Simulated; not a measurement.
# Bi2WO6: relaxation and properties

Aim: for Bi2WO6, find the equilibrium cell and see whether it has a gap, which orbitals make up the states near it and how charge is shared.

Method: DFT PBEsol, scalar-relativistic, plane waves, PAW.

### 1 The system as given

The structure is orthorhombic, space group Aea2 (No. 41). Conventional cell: a = 5.487 Å, b = 16.553 Å, c = 5.493 Å, α = 90.00°, β = 90.00°, γ = 90.00°. Bi (site symmetry 1) is surrounded by 6 O at 2.19 to 2.53 Å. Around W (site symmetry 2) lie 6 O at 1.81 to 2.15 Å. O (site symmetry 1) has 1 W at 1.88 Å and 2 Bi at 2.45 to 2.49 Å in its first shell of neighbours. Around O (site symmetry 1) lie 2 W at 1.81 to 2.15 Å. 

Coordinates:

```
CELL_PARAMETERS angstrom
5.48711 0.00000 0.00000
0.00000 8.27625 2.74669
0.00000 -8.27625 2.74669
ATOMIC_POSITIONS crystal
Bi 0.02363 0.71236 0.36571
Bi 0.97637 0.36571 0.71236
Bi 0.47637 0.21236 0.86571
Bi 0.52363 0.86571 0.21236
W 0.50000 0.50633 0.50633
W 0.00000 0.00633 0.00633
O 0.41904 0.54322 0.32794
O 0.58096 0.32794 0.54322
O 0.08096 0.04322 0.82794
O 0.91904 0.82794 0.04322
O 0.24443 0.19599 0.23919
O 0.75557 0.23919 0.19599
O 0.76224 0.00909 0.51017
O 0.23776 0.51017 0.00909
O 0.73776 0.50909 0.01017
O 0.26224 0.01017 0.50909
O 0.74443 0.73919 0.69599
O 0.25557 0.69599 0.73919
```

The structure comes from the Materials Project (structure only).

### 2 Probe: one point at the start

The input, input.yaml:

```yaml
crystal:
  lattice:
    - [5.48711112, 0.0, 0.0]
    - [0.0, 8.27625207, 2.74669485]
    - [0.0, -8.27625207, 2.74669485]
  atoms:
    - { symbol: Bi, position: [0.02362751, 0.71236433, 0.36571111] }
    - { symbol: Bi, position: [0.97637249, 0.36571111, 0.71236433] }
    - { symbol: Bi, position: [0.47637249, 0.21236433, 0.86571111] }
    - { symbol: Bi, position: [0.52362751, 0.86571111, 0.21236433] }
    - { symbol: W, position: [0.5, 0.50632939, 0.50632939] }
    - { symbol: W, position: [0.0, 0.00632939, 0.00632939] }
    - { symbol: O, position: [0.41903716, 0.54321996, 0.32793925] }
    - { symbol: O, position: [0.58096284, 0.32793925, 0.54321996] }
    - { symbol: O, position: [0.08096284, 0.04321996, 0.82793925] }
    - { symbol: O, position: [0.91903716, 0.82793925, 0.04321996] }
    - { symbol: O, position: [0.24442723, 0.19598959, 0.23919303] }
    - { symbol: O, position: [0.75557277, 0.23919303, 0.19598959] }
    - { symbol: O, position: [0.7622444, 0.00908548, 0.51016787] }
    - { symbol: O, position: [0.2377556, 0.51016787, 0.00908548] }
    - { symbol: O, position: [0.7377556, 0.50908548, 0.01016787] }
    - { symbol: O, position: [0.2622444, 0.01016787, 0.50908548] }
    - { symbol: O, position: [0.74442723, 0.73919303, 0.69598959] }
    - { symbol: O, position: [0.25557277, 0.69598959, 0.73919303] }
basis:
  ecutwfc: 420
kpoints:
  mp_grid: { grid: [4, 4, 4] }
hamiltonian:
  xc: pbesol
scf:
  occupations: { method: gaussian, width: 0.1 }
output:
  forces: true
  stress: true
  eigenvalues: true
```

Command:

```sh
$ dft run input.yaml --threads 8 --pin off --max-ram 22528MiB --backend cpu --events-out ev --progress --plain --runs-dir out
```

What it wrote (excerpt; [...] marks lines left out):

```text
[...]
SCF converged after 9 iterations
Free energy (F): -76212.339450 eV
[...]
E sigma→0 (E₀):  -76212.339450 eV
Fermi energy:    10.410919 eV
[...]
--- Forces (eV/Å), atoms counted from 1 ---
  atom   1  Bi     0.03206147    -0.04200568     0.02346962
  atom   2  Bi    -0.03206147     0.04200568     0.02346962
  atom   3  Bi    -0.03206147    -0.04200568     0.02346962
  atom   4  Bi     0.03206147     0.04200568     0.02346962
  atom   5  W     -0.00000000    -0.00000000     0.11416556
  atom   6  W     -0.00000000    -0.00000000     0.11416556
  atom   7  O      0.02556064    -0.17010156    -0.01614634
  atom   8  O     -0.02556064     0.17010156    -0.01614634
[...]
--- Stress (GPa, compression-positive) ---
       -1.342190       0.000000       0.000000
        0.000000      -1.226453       0.000000
        0.000000       0.000000      -1.190787
  P = ⅓ Tr σ = -1.2531 GPa (-12.531 kbar)
--- Band table (eV; the first three rows and the last of 21) ---
[...]
```

Run time: 5.5 s. Hardware: 8 threads of AMD EPYC 9R14 (Zen 4), shared host; peak memory 1.4 GiB.

From the probe: pressure -1.3 GPa, largest force 0.17 eV/Å, gap on this mesh 1.95 eV. The gap decides the next run's mesh: 6×6×6 points and a smearing of 0.02 eV.

### 3 Full relaxation

input.yaml, as its differences from that of step 2:

```diff
@@ -27,3 +27,3 @@
 kpoints:
-  mp_grid: { grid: [4, 4, 4] }
+  mp_grid: { grid: [6, 6, 6] }
 hamiltonian:
@@ -31,3 +31,3 @@
 scf:
-  occupations: { method: gaussian, width: 0.1 }
+  occupations: { method: gaussian, width: 0.02 }
 output:
@@ -36 +36,6 @@
   eigenvalues: true
+relax:
+  adjacent_minimum: "off"
+  f_tol: 0.005
+  max_steps: 80
+  cell: { stress_tol: 0.05 }
```

Command:

```sh
$ dft run input.yaml --threads 8 --pin off --max-ram 22528MiB --backend cpu --events-out ev --progress --plain --runs-dir out
```

What it wrote:

```text
Warning: RAYON_NUM_THREADS=8 ignored (pool sized by the plan → 8); use --threads N
Engine: dft, x86_64-unknown-linux-gnu
Pseudopotentials: kind: paw
Pseudopotential: Bi, paw, valence charge 15, recommended cutoff 420 eV (normal), Bi.paw
Pseudopotential: W, paw, valence charge 14, recommended cutoff 420 eV (normal), W.paw
Pseudopotential: O, paw, valence charge 6, recommended cutoff 420 eV (normal), O.paw
Functional definition: PBEsol
  exchange = pbesol_x
  correlation = pbesol_c
Crystal: 18 atoms, lattice volume = 249.470 Å³
Basis set: ecut = 420 eV, 4893 PW (Γ), exchange–correlation on 80×120×120 points (8 copies of the dense FFT grid, shifted against one another)
Bands: 98, of which v1, the nominal top of the filled ones, is band 80 counted from 1 (79 counted from 0)
Symmetry: 4 space group operations
Space group: Aea2 (ITA 41), of the structure as read, at distance tolerance 6.3e-5 Å
k-points: 52 of 216 (time reversal used)
Non-local potential: Bi, projectors of the file, l = 0: 2, l = 1: 2, l = 2: 2, l = 3: 2
Non-local potential: W, projectors of the file, l = 0: 3, l = 1: 2, l = 2: 2, l = 3: 1
Non-local potential: O, projectors of the file, l = 0: 2, l = 1: 2, l = 2: 1
PAW form: soft (Blöchl's): semilocal exchange-correlation on the pseudo side does not see the compensation charge
PAW frozen core: Bi, regenerated for the run's functional, and the local potential with it (the file was generated under x = pbe(κ = 0.804, μ = 0.2195149727645171), c = pbe(β = 0.06672455060314922))
PAW frozen core: W, regenerated for the run's functional, and the local potential with it (the file was generated under x = pbe(κ = 0.804, μ = 0.2195149727645171), c = pbe(β = 0.06672455060314922))
PAW frozen core: O, regenerated for the run's functional, and the local potential with it (the file was generated under x = pbe(κ = 0.804, μ = 0.2195149727645171), c = pbe(β = 0.06672455060314922))
PAW one-centre angular grid: Bi, 590 points (default); XC on 64 Gauss nodes
PAW one-centre angular grid: W, 590 points (default); XC on 64 Gauss nodes
PAW one-centre angular grid: O, 110 points (default); XC on 64 Gauss nodes
Initial density: superposition of atomic densities (neutral atoms: chi_scale 0, normalization atom), corrected by the library's trained network
Initial wavefunctions: pseudopotential atomic-orbital guess
Functional: x = pbesol(κ = 0.804, μ = 0.12345679012345678), c = pbesol(β = 0.046)
SCF iter   1: F=—  HF=-76212.480740 eV  |F-HF|=—  |Δ(HF+E_count)|=         —  Δρ=1.71e-2  dr2=6.81e-1  ethr=1.77e-3  ⟨swp⟩=6.0  Hψ=19566  notcnv=0  defer=10
preconditioner: auto → Resta (q_TF=auto, 2.534 Å⁻¹)  ε∞=4.3  [insulator: Δε(μ)=1.778 eV  Ē_g=15.569 eV  σ=0.020 eV  W_gap=1.00  n_scr=64 (ndim 8)  ℏωp=28.2 eV  f_vac=0.024  D(μ)=0.00/eV (n_scr^D=0)  ε∞_Penn≈4.3]
SCF iter   2: F=—  HF=-76212.358455 eV  |F-HF|=—  |Δ(HF+E_count)|=   1.22e-1  Δρ=6.14e-3  dr2=9.70e-2  ethr=4.25e-4  ⟨swp⟩=2.0  Hψ=8397  notcnv=0  defer=597
SCF iter   3: F=—  HF=-76212.340759 eV  |F-HF|=—  |Δ(HF+E_count)|=   1.77e-2  Δρ=1.64e-3  dr2=4.71e-3  ethr=6.07e-5  ⟨swp⟩=2.0  Hψ=6724  notcnv=0  defer=597
SCF iter   4: F=—  HF=-76212.340539 eV  |F-HF|=—  |Δ(HF+E_count)|=   2.20e-4  Δρ=4.00e-4  dr2=4.20e-4  ethr=2.95e-6  ⟨swp⟩=2.9  Hψ=8866  notcnv=0  defer=597
SCF iter   5: F=—  HF=-76212.340600 eV  |F-HF|=—  |Δ(HF+E_count)|=   6.11e-5  Δρ=3.64e-4  dr2=2.90e-4  ethr=2.62e-7  ⟨swp⟩=2.0  Hψ=7134  notcnv=0  defer=597
SCF iter   6: F=—  HF=-76212.340558 eV  |F-HF|=—  |Δ(HF+E_count)|=   4.20e-5  Δρ=5.57e-5  dr2=6.33e-6  ethr=1.81e-7  ⟨swp⟩=2.0  Hψ=6882  notcnv=0  defer=597
SCF iter   7: F=—  HF=-76212.340441 eV  |F-HF|=—  |Δ(HF+E_count)|=   1.17e-4  Δρ=2.16e-5  dr2=1.36e-6  ethr=3.96e-9  ⟨swp⟩=2.0  Hψ=7657  notcnv=0  defer=597
SCF iter   8: F=—  HF=-76212.340441 eV  |F-HF|=—  |Δ(HF+E_count)|=   1.68e-7  Δρ=1.51e-5  dr2=4.77e-7  ethr=8.52e-10  ⟨swp⟩=2.0  Hψ=7163  notcnv=0  defer=597
SCF iter   9: F=-76212.340441 eV  HF=-76212.340441 eV  |F-HF|=1.96e-9  |Δ(HF+E_count)|=   7.28e-8  Δρ=3.35e-6  dr2=2.41e-8  ethr=6.25e-11  ⟨swp⟩=9.0  Hψ=24780  notcnv=0
SCF 1 converged in 9 iterations: F = -76212.340441 eV  dr2 = 2.41e-8
relax step   1: F+E_penalty+E_count = -76212.34044141 eV  Δ(F+E_penalty+E_count) = +0.000e0 eV  max|allowed force component| = 1.701e-1 eV/Å  Δτ_max = 0.0000 Å  P = -1.253 GPa  Ω = 249.470 Å³  (9 SCF iters, dr2 threshold 1.00e-7 eV, accepted)
[... from here on, the SCF cycles and remarks between the steps are left out ...]
relax step   2: F+E_penalty+E_count = -76212.35744046 eV  Δ(F+E_penalty+E_count) = -1.700e-2 eV  max|allowed force component| = 8.395e-2 eV/Å  Δτ_max = 0.0110 Å  P = +0.476 GPa  Ω = 246.728 Å³  energy of the carried Pulay correction = +1.093e-2 eV  (6 SCF iters, dr2 threshold 1.80e-6 eV, accepted)
relax step   3: F+E_penalty+E_count = -76212.35561041 eV  Δ(F+E_penalty+E_count) = +1.830e-3 eV  max|allowed force component| = 2.075e-2 eV/Å  Δτ_max = 0.0067 Å  P = +0.015 GPa  Ω = 247.901 Å³  energy of the carried Pulay correction = +6.239e-3 eV  (6 SCF iters, dr2 threshold 1.02e-6 eV, accepted)
relax step   4: F+E_penalty+E_count = -76212.35595621 eV  Δ(F+E_penalty+E_count) = -3.458e-4 eV  max|allowed force component| = 1.995e-2 eV/Å  Δτ_max = 0.0018 Å  P = -0.006 GPa  Ω = 247.854 Å³  energy of the carried Pulay correction = +6.424e-3 eV  (6 SCF iters, dr2 threshold 2.69e-8 eV, accepted)
relax step   5: F+E_penalty+E_count = -76212.35619364 eV  Δ(F+E_penalty+E_count) = -2.374e-4 eV  max|allowed force component| = 1.018e-2 eV/Å  Δτ_max = 0.0017 Å  P = -0.001 GPa  Ω = 247.817 Å³  energy of the carried Pulay correction = +6.571e-3 eV  (5 SCF iters, dr2 threshold 2.49e-8 eV, accepted)
relax step   6: F+E_penalty+E_count = -76212.35626553 eV  Δ(F+E_penalty+E_count) = -7.189e-5 eV  max|allowed force component| = 5.710e-3 eV/Å  Δτ_max = 0.0013 Å  P = +0.005 GPa  Ω = 247.809 Å³  energy of the carried Pulay correction = +6.603e-3 eV  (6 SCF iters, dr2 threshold 6.47e-9 eV, accepted)
relax step   7: F+E_penalty+E_count = -76212.35616179 eV  Δ(F+E_penalty+E_count) = +1.037e-4 eV  max|allowed force component| = 3.903e-3 eV/Å  Δτ_max = 0.0023 Å  P = +0.004 GPa  Ω = 247.840 Å³  energy of the carried Pulay correction = +6.482e-3 eV  (7 SCF iters, dr2 threshold 2.04e-9 eV, accepted)
relax step   8: F+E_penalty+E_count = -76212.34983679 eV  Δ(F+E_penalty+E_count) = +6.325e-3 eV  max|allowed force component| = 3.876e-3 eV/Å  Δτ_max = 0.0000 Å  P = -0.038 GPa  Ω = 247.840 Å³  stress off target by 4.37e-2 GPa  SCF on the basis re-selected at this cell (its energy is not comparable with the rows above)  (5 SCF iters)
basis re-selected at this cell: Δ(F+E_penalty+E_count) = +6.325e-3 eV, ΔP = -0.042 GPa vs the last step (what re-selecting the basis moved, of the pressure what is left beyond the Pulay correction that the steps carried, after the strain that the cell walked since its last selection, with what the two solves' SCF thresholds leave and, on support functions, any second-order correction that the steps lacked; it is no measure of the basis error at this ecutwfc). This SCF's stress stands 4.37e-2 GPa from its target on what of the cell is left free (relax.cell.stress_tol is 5.00e-2 GPa) and its largest allowed force component is 3.88e-3 eV/Å (relax.f_tol is 5.00e-3 eV/Å): within both
SCF converged after 5 iterations
Free energy (F): -76212.349837 eV
Harris-Foulkes:  -76212.349837 eV  (|F-HF|=5.82e-11)
Internal energy: -76212.349837 eV  (E = F + TS)
E sigma→0 (E₀):  -76212.349837 eV
Fermi energy:    10.527299 eV
--- Per-component energies (eV) ---
  E_band       = -780.626396
  E_kinetic    = 4192.828819
  E_local      = -11700.792055  (includes V_loc(G=0)·N_el)
  E_nonlocal   = 2848.100628
  E_hartree    = 3941.440983
  E_xc         = -2003.952843
  E_vxc        = -2172.203017  (∫ρ·V_xc dr)
  E_paw        = -60736.440483  (= ΣΔE_a)
  E_vpaw       = -1831.469719  (= ΣTr[D̂ρ^β])
  E_aug_tail   = 0.027099  (compensation charges beyond the density's cutoff)
  E_ewald      = -12754.788032
  E_core_change = 1.226048  (= ΣΔE_core)
  E_smearing   = -0.000000  (= −TS)
  E_closure    = 0.000000  (closes the sum)
  Σ components = -76212.349837   (vs F -76212.349837, Δ=0.00e0)
--- Forces (eV/Å), atoms counted from 1 ---
  atom   1  Bi    -0.00021716    -0.00081923    -0.00332597
  atom   2  Bi     0.00021716     0.00081923    -0.00332597
  atom   3  Bi     0.00021716    -0.00081923    -0.00332597
  atom   4  Bi    -0.00021716     0.00081923    -0.00332597
  atom   5  W     -0.00000000    -0.00000000    -0.00304125
  atom   6  W      0.00000000    -0.00000000    -0.00304125
  atom   7  O      0.00130332    -0.00097016     0.00013055
  atom   8  O     -0.00130332     0.00097016     0.00013055
  atom   9  O     -0.00130332    -0.00097016     0.00013055
  atom  10  O      0.00130332     0.00097016     0.00013055
  atom  11  O      0.00191155    -0.00012735     0.00084034
  atom  12  O     -0.00191155     0.00012735     0.00084034
  atom  13  O      0.00253192    -0.00188127     0.00387610
  atom  14  O     -0.00253192     0.00188127     0.00387610
  atom  15  O     -0.00253192    -0.00188127     0.00387610
  atom  16  O      0.00253192     0.00188127     0.00387610
  atom  17  O      0.00191155     0.00012735     0.00084034
  atom  18  O     -0.00191155    -0.00012735     0.00084034
  max |Σ_I F_I| component: 1.57e-6 eV/Å
--- Stress (GPa, compression-positive) ---
       -0.037663       0.000000      -0.000000
        0.000000      -0.043738       0.000000
       -0.000000       0.000000      -0.031750
  P = ⅓ Tr σ = -0.0377 GPa (-0.377 kbar)
--- Band table (eV; the first three rows and the last of 52) ---
  k-point 0: bands = ["-64.9114", "-64.9107", "-29.3527", "-29.3002", "-29.2955", "-29.2404", "-29.1732", "-29.1645", "-12.2944", "-12.2862", "-12.2818", "-12.0703", "-12.0682", "-12.0532", "-12.0480", "-12.0351", "-12.0249", "-12.0192", "-11.9995", "-11.9923", "-11.9787", "-11.9785", "-11.9706", "-11.9680", "-11.9588", "-11.9573", "-11.9552", "-11.9481", "-9.0678", "-8.6065", "-8.0033", "-7.4833", "-7.3883", "-7.2680", "-7.1971", "-7.1639", "-7.1101", "-6.6539", "-6.4021", "-6.1439", "-0.3584", "-0.1916", "0.1045", "2.2115", "2.9219", "2.9458", "3.8605", "4.0189", "4.3156", "4.4502", "5.0872", "5.1867", "5.3858", "5.8539", "6.1173", "6.1540", "6.2459", "6.2659", "6.4907", "6.5012", "6.5213", "6.9879", "7.0575", "7.0664", "7.1765", "7.4273", "7.4643", "7.7339", "8.0463", "8.0474", "8.4623", "8.4820", "8.7157", "8.8105", "8.8558", "8.8820", "8.9311", "9.0361", "9.0509", "9.3423", "11.5319", "12.6136", "12.7866", "13.0583", "13.2561", "13.3124", "13.6279", "14.2127", "14.2227", "14.2672", "14.8780", "14.9673", "15.4816", "16.0961", "16.3449", "16.3828", "16.4500", "16.6746"]
[... 3 lines left out ...]
--- Relaxed structure (7 steps of the walk, 7 accepted, 1 SCFs on fresh bases) ---
  F+E_penalty+E_count = -76212.34983679 eV   max|allowed force component| = 3.876e-3 eV/Å   (the final SCF, on the basis selected at the relaxed cell)
  cell:  # Å, volume = 247.8397 Å³
    - [5.473558885676678, 6.458418107038441e-19, 1.348718506689862e-18]
    - [1.6492590729882969e-18, 8.258703736589053, 2.7413166439005625]
    - [-2.989973066748293e-19, -8.258703736589053, 2.7413166439005625]
  atoms:
    - { symbol: Bi, position: [0.02332752666999195, 0.7122416219905482, 0.3661775611581405] }
    - { symbol: Bi, position: [0.9766724733300081, 0.3661775611581405, 0.7122416219905482] }
    - { symbol: Bi, position: [0.47667247333000795, 0.2122416219905482, 0.8661775611581405] }
    - { symbol: Bi, position: [0.5233275266699919, 0.8661775611581405, 0.2122416219905482] }
    - { symbol: W, position: [0.49999999999999994, 0.5066450553882713, 0.5066450553882713] }
    - { symbol: W, position: [4.322662290500548e-22, 0.006645055388271358, 0.006645055388271358] }
    - { symbol: O, position: [0.4193106109027151, 0.5419172908620565, 0.32705452384838873] }
    - { symbol: O, position: [0.580689389097285, 0.32705452384838873, 0.5419172908620565] }
    - { symbol: O, position: [0.08068938909728494, 0.041917290862056755, 0.8270545238483887] }
    - { symbol: O, position: [0.9193106109027149, 0.8270545238483887, 0.041917290862056755] }
    - { symbol: O, position: [0.24438991289227677, 0.19638339408294725, 0.23914226815492268] }
    - { symbol: O, position: [0.755610087107723, 0.23914226815492268, 0.19638339408294725] }
    - { symbol: O, position: [0.7608540377253035, 0.009373829075964735, 0.5110644654387595] }
    - { symbol: O, position: [0.23914596227469642, 0.5110644654387595, 0.009373829075964735] }
    - { symbol: O, position: [0.7391459622746964, 0.5093738290759648, 0.011064465438759552] }
    - { symbol: O, position: [0.2608540377253036, 0.011064465438759552, 0.5093738290759648] }
    - { symbol: O, position: [0.744389912892277, 0.7391422681549227, 0.6963833940829474] }
    - { symbol: O, position: [0.2556100871077232, 0.6963833940829474, 0.7391422681549227] }
```

Run time: 1.8 min. Hardware: 8 threads of AMD EPYC 9R14 (Zen 4), shared host; peak memory 2 GiB.

The steps of the relaxation:

| step | energy from step 1 (eV/cell) | largest force component (eV/Å) | pressure (GPa) | volume (Å³) |
| --- | --- | --- | --- | --- |
| 1 | 0.0000 | 0.1701 | -1.25 | 249.47 |
| 2 | -0.0170 | 0.0839 | 0.48 | 246.73 |
| 3 | -0.0152 | 0.0207 | 0.02 | 247.90 |
| 4 | -0.0155 | 0.0200 | -0.01 | 247.85 |
| 5 | -0.0158 | 0.0102 | 0.00 | 247.82 |
| 6 | -0.0158 | 0.0057 | 0.01 | 247.81 |
| 7 | -0.0157 | 0.0039 | 0.00 | 247.84 |
| 8 | -0.0094 | 0.0039 | -0.04 | 247.84 |

Step 1 is the start. Step 8 repeats the geometry before it on a plane-wave basis chosen anew for that cell, so its energy need not be comparable with the rows above.

Lengths and angles in the start's conventional setting:

|  | before | after | change |
| --- | --- | --- | --- |
| a (Å) | 5.487 | 5.474 | -0.2 % |
| b (Å) | 16.553 | 16.517 | -0.2 % |
| c (Å) | 5.493 | 5.483 | -0.2 % |
| volume (Å³/atom) | 13.86 | 13.77 | -0.7 % |
| shortest distance (Å) | 1.809 | 1.804 | -0.3 % |
| space group (0.01 Å) | Aea2 | Aea2 | same |

Forces and stress were held to the start's 4 operations: a distortion of lower symmetry was not tested.

(Continued in part 2 of 2.)
